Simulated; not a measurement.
# ZnSe: a line through a two-coordinate scan

One line of a two-coordinate grid on ZnSe (P4/nmm, No. 129; 8 atoms in the cell): amplitude of mode 8 (123 cm⁻¹) is varied, at amplitude of mode 11 (125 cm⁻¹) = −0.066 Å.

Program: an electronic-structure code. Level of theory: DFT LDA+D3(BJ), scalar-relativistic, plane waves, PAW. These are calculated values, not measurements.

2 further runs of the same task are left out: 1 that didn't finish, 1 set aside as unsound or not needed.

**1. The structure to begin with**

It takes space group P4/nmm (No. 129, tetragonal). Conventional cell: a = 3.955 Å, b = 3.955 Å, c = 4.835 Å, α = 90.00°, β = 90.00°, γ = 90.00°. Around Zn (site symmetry -4m2) lie 4 Se at 2.46 Å and 4 Zn at 2.80 Å. Around Se (site symmetry 4mm) lie 4 Zn at 2.46 Å.

Structure file:

```cif
data_structure
_symmetry_space_group_name_H-M 'P 1'
_symmetry_Int_Tables_number 1
_cell_length_a 3.9550
_cell_length_b 3.9550
_cell_length_c 4.8352
_cell_angle_alpha 90.000
_cell_angle_beta 90.000
_cell_angle_gamma 90.000
_cell_volume 75.63
loop_
_atom_site_label
_atom_site_type_symbol
_atom_site_fract_x
_atom_site_fract_y
_atom_site_fract_z
_atom_site_occupancy
Zn1 Zn 0.00000 0.00000 0.00000 1
Zn2 Zn 0.50000 0.50000 0.00000 1
Se1 Se 0.00000 0.50000 0.30123 1
Se2 Se 0.50000 0.00000 0.69877 1
```

It goes back to an entry of the Materials Project, which need not be the stable form.

This cell was relaxed beforehand with the same method: volume 18.91 Å³/atom, gap on the mesh 1.16 eV.

**2. The scan**

The energy is mapped over two normal modes frozen in (zone-centre modes of the cell shown, which folds in the wave vector (1/2, 1/2, 0) of the primitive cell).

The axes are (1) amplitude of mode 8 (123 cm⁻¹), largest displacement: 9 values from −0.128 Å; (2) amplitude of mode 11 (125 cm⁻¹), largest displacement: 9 values from −0.131 Å.

Nothing else is relaxed (the cell and all other modes fixed). Energies count from the relaxed high-symmetry cell. Points are written as (first, second).

The modes come from a phonon run on the reference cell, made beforehand.

The patterns, per unit of each coordinate (Å):

```
atom      x1      y1     z1      x2      y2      z2
 Zn1   0.984  -0.180  0.000  -0.561   0.000   0.000
 Zn2  -0.984   0.180  0.000   0.561   0.000   0.000
 Zn3   0.180  -0.984  0.000   0.000  -0.561   0.000
 Zn4  -0.180   0.984  0.000   0.000   0.561   0.000
 Se5   0.000   0.000  0.000   0.000   0.000   0.000
 Se6   0.000   0.000  0.000   0.000   0.000   0.000
 Se7   0.000   0.000  0.000   0.000   0.000   1.000
 Se8   0.000   0.000  0.000   0.000   0.000  -1.000
```

**3. Grid point (−0.128 Å, −0.066 Å)**

input.yaml reads:

```yaml
crystal:
  lattice:
    - [0.0, 0.0, -4.8351856355]
    - [3.9550031951, 3.9550031951, 0.0]
    - [3.9550031951, -3.9550031951, 0.0]
  atoms:
    - { symbol: Zn, position: [0.0, 0.4916296949, 0.4858188898] }
    - { symbol: Zn, position: [0.0, 0.0083703051, 0.0141811102] }
    - { symbol: Zn, position: [0.0, 0.5176570362, -0.0234678413] }
    - { symbol: Zn, position: [0.0, -0.0176570362, 0.5234678413] }
    - { symbol: Se, position: [0.6987742972, 0.25, 0.75] }
    - { symbol: Se, position: [0.6987742972, 0.75, 0.25] }
    - { symbol: Se, position: [0.3147722354, 0.75, 0.75] }
    - { symbol: Se, position: [0.2876791702, 0.25, 0.25] }
basis:
  ecutwfc: 520.0
kpoints:
  mp_grid: { grid: [6, 6, 6] }
hamiltonian:
  xc: lda
  pseudopotentials: { kind: paw, paw: { folder: soft_1 } }
  dispersion: d3bj
scf:
  occupations: { method: gaussian, width: 0.05 }
output:
  forces: true
  stress: true
  eigenvalues: true
```

Started as:

```bash
> dft run input.yaml --threads 4 --pin off --max-ram 8192MiB --backend cpu --events-out ev --progress --plain --runs-dir out
```

The program printed (excerpt; [...] marks lines left out):

```text
Warning: <dir> the record states the generating functional pbe (its physics header spells it `PBE`), which answers neither for hamiltonian.xc's functional nor for the lda family's — results may be inconsistent (PPs are generated against a specific XC)
[...]
Warning: the engine holds no damping parameters fitted to this dispersion correction and functional, so the run takes those fitted to pbe (hamiltonian.dispersion, under Limitations)
Warning: RAYON_NUM_THREADS=4 ignored (pool sized by the plan → 4); use --threads N
[...]
Pseudopotentials: kind: paw
Pseudopotential: Zn, paw, valence charge 12, recommended cutoff 420 eV (normal), <dir>
Pseudopotential: Se, paw, valence charge 16, recommended cutoff 420 eV (normal), <dir>
Functional definition: SPW92
[...]
Crystal: 8 atoms, lattice volume = 151.264 Å³
Basis set: ecut = 520 eV, 4077 PW (Γ)
Bands: 68, of which v1, the nominal top of the filled ones, is band 56 counted from 1 (55 counted from 0)
Symmetry: 2 space group operations
Space group: P2 (ITA 3), of the structure as read, at distance tolerance 5.3e-5 Å
k-points: 80 of 216 (time reversal used)
[...]
SCF iter   1: F=—  HF=-34527.096959 eV  |F-HF|=—  |Δ(HF+E_count)|=         —  Δρ=6.70e-2  dr2=7.43e0  ethr=3.10e-3  ⟨swp⟩=6.9  Hψ=23182  notcnv=0  defer=28
[...]
SCF iter  10: F=-34524.853338 eV  HF=-34524.853338 eV  |F-HF|=6.99e-8  |Δ(HF+E_count)|=   6.29e-7  Δρ=1.03e-5  dr2=9.40e-8  ethr=8.93e-11  ⟨swp⟩=9.0  Hψ=25471  notcnv=0
[...]
SCF converged after 10 iterations
Free energy (F): -34524.853338 eV
[...]
E sigma→0 (E₀):  -34524.853338 eV
Fermi energy:    9.694191 eV
[...]
--- Forces (eV/Å), atoms counted from 1 ---
  atom   1  Zn     0.35641003    -0.07915669     0.16516090
  atom   2  Zn    -0.35641003     0.07915669     0.16516090
  atom   3  Zn     0.07878034    -0.59894184     0.11758366
  atom   4  Zn    -0.07878034     0.59894184     0.11758366
  atom   5  Se     0.00000000     0.00000000    -0.03491134
  atom   6  Se     0.00000000     0.00000000    -0.03157622
  atom   7  Se     0.00000000     0.00000000     0.05965828
  atom   8  Se     0.00000000     0.00000000    -0.55865972
[...]
--- Stress (GPa, compression-positive) ---
        0.631663       0.068747       0.000000
        0.068747       0.331423       0.000000
        0.000000       0.000000       0.633640
  P = ⅓ Tr σ = 0.5322 GPa (5.322 kbar)
--- Band table (eV; the first three rows and the last of 80) ---
[...]
```

Wall time 57 s (4 threads of Arm Neoverse N1, shared host); peak memory 1.1 GiB.

That is 151 meV from the zero.

**4. The run at (−0.096 Å, −0.066 Å)**

input.yaml, as its differences from that of step 3:

```diff
@@ -6,6 +6,6 @@
   atoms:
-    - { symbol: Zn, position: [0.0, 0.4916296949, 0.4858188898] }
-    - { symbol: Zn, position: [0.0, 0.0083703051, 0.0141811102] }
-    - { symbol: Zn, position: [0.0, 0.5176570362, -0.0234678413] }
-    - { symbol: Zn, position: [0.0, -0.0176570362, 0.5234678413] }
+    - { symbol: Zn, position: [0.0, 0.4948831126, 0.4905250087] }
+    - { symbol: Zn, position: [0.0, 0.0051168874, 0.0094749913] }
+    - { symbol: Zn, position: [0.0, 0.5144036185, -0.0187617224] }
+    - { symbol: Zn, position: [0.0, -0.0144036185, 0.5187617224] }
     - { symbol: Se, position: [0.6987742972, 0.25, 0.75] }
@@ -28 +28,5 @@
   eigenvalues: true
+  write_density: true
+  write_potential: true
+  elf: true
+  volumetric_format: npy
```

Started as:

```bash
> dft run input.yaml --threads 4 --pin off --max-ram 8192MiB --backend cpu --events-out ev --progress --plain --runs-dir out
```

The program printed:

```text
Warning: <dir> the record states the generating functional pbe (its physics header spells it `PBE`), which answers neither for hamiltonian.xc's functional nor for the lda family's — results may be inconsistent (PPs are generated against a specific XC)
Warning: <dir> the record states the generating functional pbe (its physics header spells it `PBE`), which answers neither for hamiltonian.xc's functional nor for the lda family's — results may be inconsistent (PPs are generated against a specific XC)
Warning: the engine holds no damping parameters fitted to this dispersion correction and functional, so the run takes those fitted to pbe (hamiltonian.dispersion, under Limitations)
Warning: RAYON_NUM_THREADS=4 ignored (pool sized by the plan → 4); use --threads N
Engine: dft, aarch64-unknown-linux-gnu
[... 4 set-up lines as earlier in the session ...]
  exchange = slater_x
  correlation = pw_c
Crystal: 8 atoms, lattice volume = 151.264 Å³
Basis set: ecut = 520 eV, 4077 PW (Γ)
Bands: 68, of which v1, the nominal top of the filled ones, is band 56 counted from 1 (55 counted from 0)
[... 2 set-up lines as earlier in the session ...]
k-points: 80 of 216 (time reversal used)
Non-local potential: Zn, projectors of the file, l = 0: 2, l = 1: 2, l = 2: 3, l = 3: 1
Non-local potential: Se, projectors of the file, l = 0: 2, l = 1: 2, l = 2: 3, l = 3: 1
PAW form: soft (Blöchl's): semilocal exchange-correlation on the pseudo side does not see the compensation charge
PAW frozen core: Zn, regenerated for the run's functional, and the local potential with it (the file was generated under x = pbe(κ = 0.804, μ = 0.2195149727645171), c = pbe(β = 0.06672455060314922))
PAW frozen core: Se, regenerated for the run's functional, and the local potential with it (the file was generated under x = pbe(κ = 0.804, μ = 0.2195149727645171), c = pbe(β = 0.06672455060314922))
PAW one-centre angular grid: Zn, 590 points (default); XC on 64 Gauss nodes
PAW one-centre angular grid: Se, 590 points (default); XC on 64 Gauss nodes
Initial density: superposition of atomic densities (chi_scale 0.1, normalization cell, long waves kept (reshape's long-wave potential 0.04 eV rms))
Initial wavefunctions: pseudopotential atomic-orbital guess
Functional: x = slater, c = lda
SCF iter   1: F=—  HF=-34527.155919 eV  |F-HF|=—  |Δ(HF+E_count)|=         —  Δρ=6.71e-2  dr2=7.45e0  ethr=3.10e-3  ⟨swp⟩=6.9  Hψ=23136  notcnv=0  defer=24
preconditioner: auto → Resta (q_TF=auto, 2.595 Å⁻¹)  ε∞=5.3  [insulator: Δε(μ)=0.570 eV  Ē_g=12.372 eV  σ=0.050 eV  W_gap=1.00  n_scr=38 (ndim 8)  ℏωp=25.6 eV  f_vac=0.002  D(μ)=0.00/eV (n_scr^D=0)  ε∞_Penn≈5.3]
SCF iter   2: F=—  HF=-34525.304368 eV  |F-HF|=—  |Δ(HF+E_count)|=    1.85e0  Δρ=1.90e-2  dr2=8.38e-1  ethr=3.10e-3  ⟨swp⟩=3.0  Hψ=9828  notcnv=0  defer=468
SCF iter   3: F=—  HF=-34524.965853 eV  |F-HF|=—  |Δ(HF+E_count)|=   3.39e-1  Δρ=1.31e-2  dr2=2.75e-1  ethr=7.49e-4  ⟨swp⟩=2.1  Hψ=8439  notcnv=0  defer=468
SCF iter   4: F=—  HF=-34524.901049 eV  |F-HF|=—  |Δ(HF+E_count)|=   6.48e-2  Δρ=6.05e-3  dr2=3.19e-2  ethr=2.45e-4  ⟨swp⟩=3.0  Hψ=8950  notcnv=0  defer=458
SCF iter   5: F=—  HF=-34524.908274 eV  |F-HF|=—  |Δ(HF+E_count)|=   7.22e-3  Δρ=1.10e-3  dr2=1.38e-3  ethr=2.85e-5  ⟨swp⟩=2.0  Hψ=8948  notcnv=0  defer=458
SCF iter   6: F=—  HF=-34524.906886 eV  |F-HF|=—  |Δ(HF+E_count)|=   1.39e-3  Δρ=6.31e-4  dr2=3.54e-4  ethr=1.24e-6  ⟨swp⟩=2.0  Hψ=9462  notcnv=0  defer=458
SCF iter   7: F=—  HF=-34524.907075 eV  |F-HF|=—  |Δ(HF+E_count)|=   1.89e-4  Δρ=2.07e-4  dr2=5.43e-5  ethr=3.16e-7  ⟨swp⟩=2.0  Hψ=9462  notcnv=0  defer=458
SCF iter   8: F=—  HF=-34524.907090 eV  |F-HF|=—  |Δ(HF+E_count)|=   1.48e-5  Δρ=3.81e-5  dr2=2.10e-6  ethr=4.85e-8  ⟨swp⟩=2.0  Hψ=7766  notcnv=0  defer=458
SCF iter   9: F=—  HF=-34524.907091 eV  |F-HF|=—  |Δ(HF+E_count)|=   1.09e-6  Δρ=4.92e-5  dr2=1.82e-6  ethr=1.87e-9  ⟨swp⟩=2.0  Hψ=9462  notcnv=0  defer=458
SCF iter  10: F=—  HF=-34524.907090 eV  |F-HF|=—  |Δ(HF+E_count)|=   9.86e-7  Δρ=1.07e-5  dr2=9.95e-8  ethr=8.93e-11  ⟨swp⟩=13.8  Hψ=44473  notcnv=0
SCF iter  11: F=-34524.907090 eV  HF=-34524.907090 eV  |F-HF|=1.55e-8  |Δ(HF+E_count)|=   2.96e-8  Δρ=2.18e-6  dr2=8.41e-9  ethr=8.89e-11  ⟨swp⟩=8.3  Hψ=37274  notcnv=0
SCF 1 converged in 11 iterations: F = -34524.907090 eV  dr2 = 8.41e-9
SCF converged after 11 iterations
Free energy (F): -34524.907090 eV
Harris-Foulkes:  -34524.907090 eV  (|F-HF|=1.55e-8)
Internal energy: -34524.907090 eV  (E = F + TS)
E sigma→0 (E₀):  -34524.907090 eV
Fermi energy:    9.691210 eV
--- Per-component energies (eV) ---
  E_band       = -1354.750689
  E_kinetic    = 1045.634843
  E_local      = -17945.322599  (includes V_loc(G=0)·N_el)
  E_nonlocal   = 1890.239930
  E_hartree    = 8350.021142
  E_xc         = -655.109157
  E_vxc        = -575.296846  (∫ρ·V_xc dr)
  E_paw        = -15485.606123  (= ΣΔE_a)
  E_vpaw       = -2470.043915  (= ΣTr[D̂ρ^β])
  E_aug_tail   = 0.000347  (compensation charges beyond the density's cutoff)
  E_ewald      = -11736.752265
  E_disp       = -3.111221  (pairwise vdW)
  E_core_change = 15.098014  (= ΣΔE_core)
  E_smearing   = -0.000000  (= −TS)
  E_closure    = -0.000000  (closes the sum)
  Σ components = -34524.907090   (vs F -34524.907090, Δ=0.00e0)
--- Forces (eV/Å), atoms counted from 1 ---
  atom   1  Zn     0.22213216    -0.06091874     0.09473003
  atom   2  Zn    -0.22213216     0.06091874     0.09473003
  atom   3  Zn     0.06067887    -0.48110680     0.06008389
  atom   4  Zn    -0.06067887     0.48110680     0.06008389
  atom   5  Se     0.00000000     0.00000000    -0.01983377
  atom   6  Se     0.00000000     0.00000000    -0.01793756
  atom   7  Se     0.00000000     0.00000000     0.16834058
  atom   8  Se     0.00000000     0.00000000    -0.44019327
  max |Σ_I F_I| component: 3.81e-6 eV/Å
--- Stress (GPa, compression-positive) ---
        0.394873       0.038372       0.000000
        0.038372       0.176725       0.000000
        0.000000       0.000000       0.324201
  P = ⅓ Tr σ = 0.2986 GPa (2.986 kbar)
--- Band table (eV; the first three rows and the last of 80) ---
  k-point 0: bands = ["-38.5316", "-38.5292", "-38.5213", "-38.5076", "-38.5041", "-38.4542", "-38.4540", "-38.4506", "-38.4504", "-38.4408", "-38.4402", "-38.4354", "-38.4351", "-38.4280", "-38.4277", "-38.3637", "-38.3596", "-38.3569", "-38.3475", "-38.3454", "-5.4347", "-3.9035", "-3.8792", "-3.5265", "1.1775", "1.1874", "1.2632", "1.3976", "1.5019", "1.5131", "1.7253", "1.8370", "1.8442", "1.8549", "1.8631", "1.9003", "1.9070", "1.9920", "1.9979", "2.1104", "2.1177", "2.1197", "2.2030", "2.4704", "3.6686", "3.7012", "4.1541", "5.6460", "5.6736", "6.3130", "6.3398", "6.9570", "6.9586", "8.2953", "9.1092", "9.1161", "10.2662", "10.4595", "11.2298", "11.2396", "11.6810", "11.6977", "11.7243", "14.2267", "14.2293", "15.0643", "19.1949", "19.2570"]
  k-point 1: bands = ["-38.5316", "-38.5292", "-38.5213", "-38.5076", "-38.5041", "-38.4542", "-38.4540", "-38.4506", "-38.4504", "-38.4408", "-38.4403", "-38.4354", "-38.4351", "-38.4280", "-38.4277", "-38.3637", "-38.3596", "-38.3569", "-38.3475", "-38.3454", "-5.3530", "-4.0281", "-3.8649", "-3.5505", "1.1985", "1.2652", "1.3113", "1.4033", "1.5135", "1.5393", "1.6840", "1.7344", "1.8020", "1.8524", "1.8761", "1.9632", "1.9717", "2.0118", "2.0423", "2.0838", "2.1035", "2.1149", "2.1830", "2.4084", "3.7319", "3.8542", "4.2042", "5.3472", "5.5744", "6.1630", "6.4030", "6.7279", "7.0820", "8.2547", "8.3388", "8.9309", "10.7878", "11.1312", "11.4612", "11.6512", "11.7849", "11.8789", "12.2133", "14.0574", "14.6813", "15.2534", "17.6803", "18.1005"]
  k-point 2: bands = ["-38.5316", "-38.5292", "-38.5213", "-38.5076", "-38.5041", "-38.4542", "-38.4540", "-38.4506", "-38.4504", "-38.4407", "-38.4404", "-38.4354", "-38.4351", "-38.4280", "-38.4278", "-38.3637", "-38.3596", "-38.3569", "-38.3475", "-38.3454", "-5.1191", "-4.3624", "-3.7991", "-3.6162", "1.2398", "1.3559", "1.4341", "1.4997", "1.5991", "1.6013", "1.6307", "1.6565", "1.7423", "1.8460", "1.9170", "1.9584", "1.9673", "2.0279", "2.0315", "2.0727", "2.1070", "2.1305", "2.1361", "2.2455", "3.9041", "4.1873", "4.3888", "4.7520", "5.4847", "5.9549", "6.0750", "6.8742", "7.1940", "7.4592", "7.9474", "8.4857", "11.7182", "11.7319", "12.0838", "12.2454", "12.3935", "12.8869", "13.3786", "13.9411", "15.4663", "15.7755", "16.0404", "16.2690"]
  k-point 79: bands = ["-38.5316", "-38.5292", "-38.5213", "-38.5076", "-38.5042", "-38.4542", "-38.4540", "-38.4506", "-38.4504", "-38.4406", "-38.4404", "-38.4354", "-38.4350", "-38.4280", "-38.4278", "-38.3637", "-38.3596", "-38.3569", "-38.3475", "-38.3454", "-4.2329", "-4.1653", "-4.1639", "-4.1400", "1.6141", "1.6378", "1.6390", "1.6744", "1.6948", "1.7369", "1.7403", "1.7883", "1.8237", "1.8411", "1.8651", "1.9159", "1.9389", "1.9480", "1.9588", "1.9626", "1.9795", "2.0269", "2.0286", "2.0301", "2.5265", "2.7291", "2.7304", "2.9167", "7.6690", "7.7137", "7.7429", "7.8193", "8.2404", "8.3831", "8.3908", "8.4783", "10.9193", "10.9948", "11.0144", "11.0750", "13.9736", "14.0163", "14.1310", "14.2096", "15.0526", "15.4023", "15.4748", "15.7015"]
```

It took 95 s on 4 threads of Arm Neoverse N1, shared host; peak memory 1.1 GiB.

Density in a lattice plane of the grid's cell (edges 5.59 and 5.59 Å, at 0.000 of the third edge), which holds Zn.

Values in e/Å³, 12 rows by 12 columns:
```
 4.39  1.41  0.32  0.18  0.29  1.64 12.76  4.08  0.47  0.20  0.28  1.12
 0.38  0.30  0.20  0.17  0.21  0.38  0.69  0.49  0.24  0.17  0.18  0.27
 0.23  0.19  0.17  0.13  0.17  0.19  0.23  0.20  0.17  0.13  0.17  0.20
 0.69  0.38  0.21  0.17  0.20  0.30  0.38  0.27  0.18  0.17  0.24  0.49
12.76  1.64  0.29  0.18  0.32  1.41  4.39  1.12  0.28  0.20  0.47  4.08
38.34  3.30  0.34  0.20  0.50  7.90 44.66  5.18  0.42  0.23  0.61 10.45
 2.85  0.77  0.24  0.19  0.38  2.37  9.57  1.76  0.32  0.19  0.34  1.32
 0.32  0.24  0.19  0.19  0.24  0.40  0.56  0.36  0.21  0.17  0.20  0.27
 0.20  0.19  0.19  0.18  0.19  0.19  0.20  0.18  0.17  0.13  0.17  0.18
 0.56  0.40  0.24  0.19  0.19  0.24  0.32  0.27  0.20  0.17  0.21  0.36
 9.57  2.37  0.38  0.19  0.24  0.77  2.85  1.32  0.34  0.19  0.32  1.76
44.66  7.90  0.50  0.20  0.34  3.30 38.34 10.45  0.61  0.23  0.42  5.18
```
Columns run along the first of these edges and rows up along the second, over one cell in 12 and 12 even steps from the bottom left corner. Atoms in the plane (fractional): Zn at (0.49, 0.49), Zn at (0.01, 0.01), Zn at (0.51, 0.98), Zn at (0.99, 0.52).

ELF in the same plane.

Ten even steps from ' ' (0.00) to '@' (0.42):
```
    ..::====++====--..        ::--==++++==--..  
..::----==++**++==--::..    ..--==++**++====--::
--======++######++====--::----==++******++======
====++**##%%%%%%##**++========++**######****++==
++++**##%%%%%%%%%%##**++++++****##########****++
====++**##%%%%%%##**++======++****######**++====
::--====++######++======--======++******++==----
  ..::--==++**++==----::..::--====++**++==--..  
    ..--====++====::..      ..--==++++==--::    
    ..----==++==--::          ::====++==--..    
    ::--==++++====::        ..--==++**====::..  
::::--==++**##**==--::..  ..::--==**##++==----::
----==++##%%%%%%**====------====++######**====--
====++##%%@@@@@@%%**++========**##%%%%%%##**++==
++++**%%@@@@@@@@@@%%**++++++**####%%%%%%####**++
====++**%%@@@@@@%%##++======++**##%%%%%%##**====
----====**%%%%%%##++==------====**######++====--
  ..::--==**##**++==--::::::----==++##**==--::..
      ::====++++==--::      ..::====**++==--..  
      ::--==++==----..        ..--==++====::    
```
Columns run along the first of these edges and rows up along the second, over one cell in 24 and 20 even steps from the bottom left corner. Atoms in the plane (fractional): Zn at (0.49, 0.49), Zn at (0.01, 0.01), Zn at (0.51, 0.98), Zn at (0.99, 0.52).

Both are smooth fields of the valence electrons: close to the nuclei they are not physical.

Maxima of ELF outside the ion cores: 0.87 beside Se, off the lines to its neighbours, 0.9 Å from Se; 0.78 on the Se–Zn line, 0.9 Å from Se.

Energy on the map's scale: 98 meV.

(Part 1 of 2 ends here.)
